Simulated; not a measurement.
# BFGaHS: a short trajectory

Aim: follow BFGaHS for 50 steps with a Nosé-Hoover thermostat (700 K) and see how far bonds stretch and how energy moves between motion and potential.

Computed with an electronic-structure code, Gaussian basis. Level: r2SCAN/6-31G* with D3(BJ) with three-body dispersion.

### Step 1. The geometry

The geometry comes from an earlier relaxation with PBE0-D4 in a triple-zeta def2 set; it is a stationary point.

SMILES `F[B]1[S][GaH]1`, 5 atoms, charge 0, spin multiplicity 1.

Atoms are counted from 1 here; the program's logs count them from 0.

Bond lengths: F1–B2 1.311 Å, B2–S3 1.760 Å, B2–Ga4 1.998 Å, S3–Ga4 2.359 Å, Ga4–H5 1.548 Å. Angles: F1–B2–S3 134.5°, F1–B2–Ga4 148.0°, S3–B2–Ga4 77.5°, B2–S3–Ga4 55.8°, B2–Ga4–S3 46.7°, B2–Ga4–H5 167.6°, S3–Ga4–H5 120.9°.

Geometry (Å):

```xyz
5
BFGaHS
F     1.0208   -1.6293    1.2473
B     0.3339   -0.8132    0.4854
S    -1.1102   -0.9739   -0.5073
Ga    0.1192    1.0252   -0.2669
H    -0.3137    2.3177   -0.9998
```

### Step 2. Dynamics

in.yaml reads:

```yaml
crystal:
  periodic: [false, false, false]
  atoms:
    - {symbol: F, position_ang: [1.020765, -1.629329, 1.247282]}
    - {symbol: B, position_ang: [0.333875, -0.813236, 0.485373]}
    - {symbol: S, position_ang: [-1.110176, -0.973878, -0.507263]}
    - {symbol: Ga, position_ang: [0.119248, 1.025169, -0.266856]}
    - {symbol: H, position_ang: [-0.313713, 2.317673, -0.999835]}
basis:
  gaussian: {orbitals: "6-31G*"}
hamiltonian: {xc: {name: r2SCAN}, dispersion: d3bjatm}
md: {timestep: 0.5 fs, n_steps: 50, ensemble: nvt_nose_hoover, temperature: 700, initial_velocities: maxwell_boltzmann, seed: 476}
```

Started as:

```sh
$ dft run in.yaml --threads 2 --pin off --events-out ev --progress --plain --max-ram 4352MiB
```

Output (excerpt; [...] marks lines left out):

```text
Functional definition: r2SCAN
  name "r2SCAN"
  cite "Furness, Kaplan, Ning, Perdew & Sun, J. Phys. Chem. Lett. 11, 8208 (2020) doi:10.1021/acs.jpclett.0c02405"
  cite "Furness, Kaplan, Ning, Perdew & Sun, J. Phys. Chem. Lett. 11, 9248 (2020) doi:10.1021/acs.jpclett.0c03077"
  parent r2scan
[...]
911 factors; their error is unknown
[...]
mean field -66614.01365113 eV, -2448.0198490787 hartree, gradient 4.1e-5 eV, S^2 0.000000; 0 other end points of the search recorded, 0 dependent functions left out
[...]
reference -66614.01366371 eV, -2448.0198495413 hartree; 31, 31 occupied and 55, 55 virtual orbitals, 911 factors
md step     0: t =     0.00 fs  T =   700.0 K  F+E_penalty+E_count = -66614.03928188 eV  E_kin = 0.271446 eV  conserved = -66613.76783588 eV  (29 SCF iters)
[...]
md step    12: t =     6.00 fs  T =   336.6 K  F+E_penalty+E_count = -66613.89753286 eV  E_kin = 0.130511 eV  conserved = -66613.76711287 eV  (34 SCF iters)
[...]
md step    24: t =    12.00 fs  T =   231.9 K  F+E_penalty+E_count = -66613.85660321 eV  E_kin = 0.089914 eV  conserved = -66613.76730668 eV  (34 SCF iters)
[...]
md step    36: t =    18.00 fs  T =   323.3 K  F+E_penalty+E_count = -66613.89166359 eV  E_kin = 0.125366 eV  conserved = -66613.76759631 eV  (32 SCF iters)
[...]
md step    48: t =    24.00 fs  T =   366.1 K  F+E_penalty+E_count = -66613.90655105 eV  E_kin = 0.141960 eV  conserved = -66613.76727924 eV  (33 SCF iters)
[...]
md step    49: t =    24.50 fs  T =   406.3 K  F+E_penalty+E_count = -66613.92205379 eV  E_kin = 0.157572 eV  conserved = -66613.76735912 eV  (34 SCF iters)
[...]
md step    50: t =    25.00 fs  T =   445.4 K  F+E_penalty+E_count = -66613.93708500 eV  E_kin = 0.172727 eV  conserved = -66613.76744727 eV  (31 SCF iters)
Total energy: -66613.93709765 eV, -2448.0170357904 hartree
Atom 0 at     1.026722    -1.618406     1.249576 Å, force     0.080678    -0.081798    -0.029994 eV/Å
Atom 1 at     0.324707    -0.851428     0.445248 Å, force    -0.203585     0.463794     0.274933 eV/Å
Atom 2 at    -1.136330    -1.016625    -0.510675 Å, force    -0.023417     0.059640    -0.198617 eV/Å
Atom 3 at     0.127946     1.048881    -0.254821 Å, force     0.276681     0.101164    -0.722388 eV/Å
Atom 4 at    -0.097443     2.240802    -1.336682 Å, force    -0.130356    -0.542800     0.676066 eV/Å
Dipole moment:     0.133553     0.405617     0.024049 e Å
```

Run time: 2.7 min. Hardware: 2 threads of Arm Neoverse V1, shared host.

### Step 3. The trajectory

One row in 4; energies are counted from the first frame:

| time (fs) | T (K) | potential (meV) | conserved (meV) | Ga4–H5 (Å) |
| --- | --- | --- | --- | --- |
| 0.0 | 700 | 0.0 | 0.00 | 1.548 |
| 2.0 | 594 | 41.6 | 0.36 | 1.623 |
| 4.0 | 403 | 115.9 | 0.70 | 1.669 |
| 6.0 | 337 | 141.7 | 0.72 | 1.667 |
| 8.0 | 406 | 114.8 | 0.40 | 1.618 |
| 10.0 | 421 | 108.8 | 0.07 | 1.540 |
| 12.0 | 232 | 182.7 | 0.53 | 1.469 |
| 14.0 | 109 | 230.9 | 0.94 | 1.450 |
| 16.0 | 247 | 176.9 | 0.28 | 1.496 |
| 18.0 | 323 | 147.6 | 0.24 | 1.575 |
| 20.0 | 263 | 171.9 | 0.60 | 1.643 |
| 22.0 | 250 | 177.4 | 0.73 | 1.672 |
| 24.0 | 366 | 132.7 | 0.56 | 1.652 |

Positions (Å) and forces (eV/Å) at 25.0 fs:

```xyz
5

F     1.027   -1.618    1.250    0.081   -0.082   -0.030
B     0.325   -0.851    0.445   -0.204    0.464    0.275
S    -1.136   -1.017   -0.511   -0.023    0.060   -0.199
Ga    0.128    1.049   -0.255    0.277    0.101   -0.722
H    -0.097    2.241   -1.337   -0.130   -0.543    0.676
```

### Step 4. Results

| quantity | value |
| --- | --- |
| length | 50 steps of 0.5 fs |
| temperature, first and last frame | 700, 445 K |
| temperature, second half | mean 260 K, from 109 to 445 K |
| swing of the potential | 231 meV |
| largest change of the conserved energy | 0.97 meV |
| range of Ga4–H5 | 1.448 to 1.674 Å |

What this shows: From 700 K at the start the temperature swings between 109 and 700 K: with 5 atoms it has no steady value yet; starting near a minimum, about half of the kinetic energy flows into the potential. The conserved energy moves by 0.97 meV, 0.4 % of the potential's swing, so the step is short enough for this stretch. Ga4–H5 swings most, by 0.23 Å; no bond breaks. A run of 25 fs gives no averages.
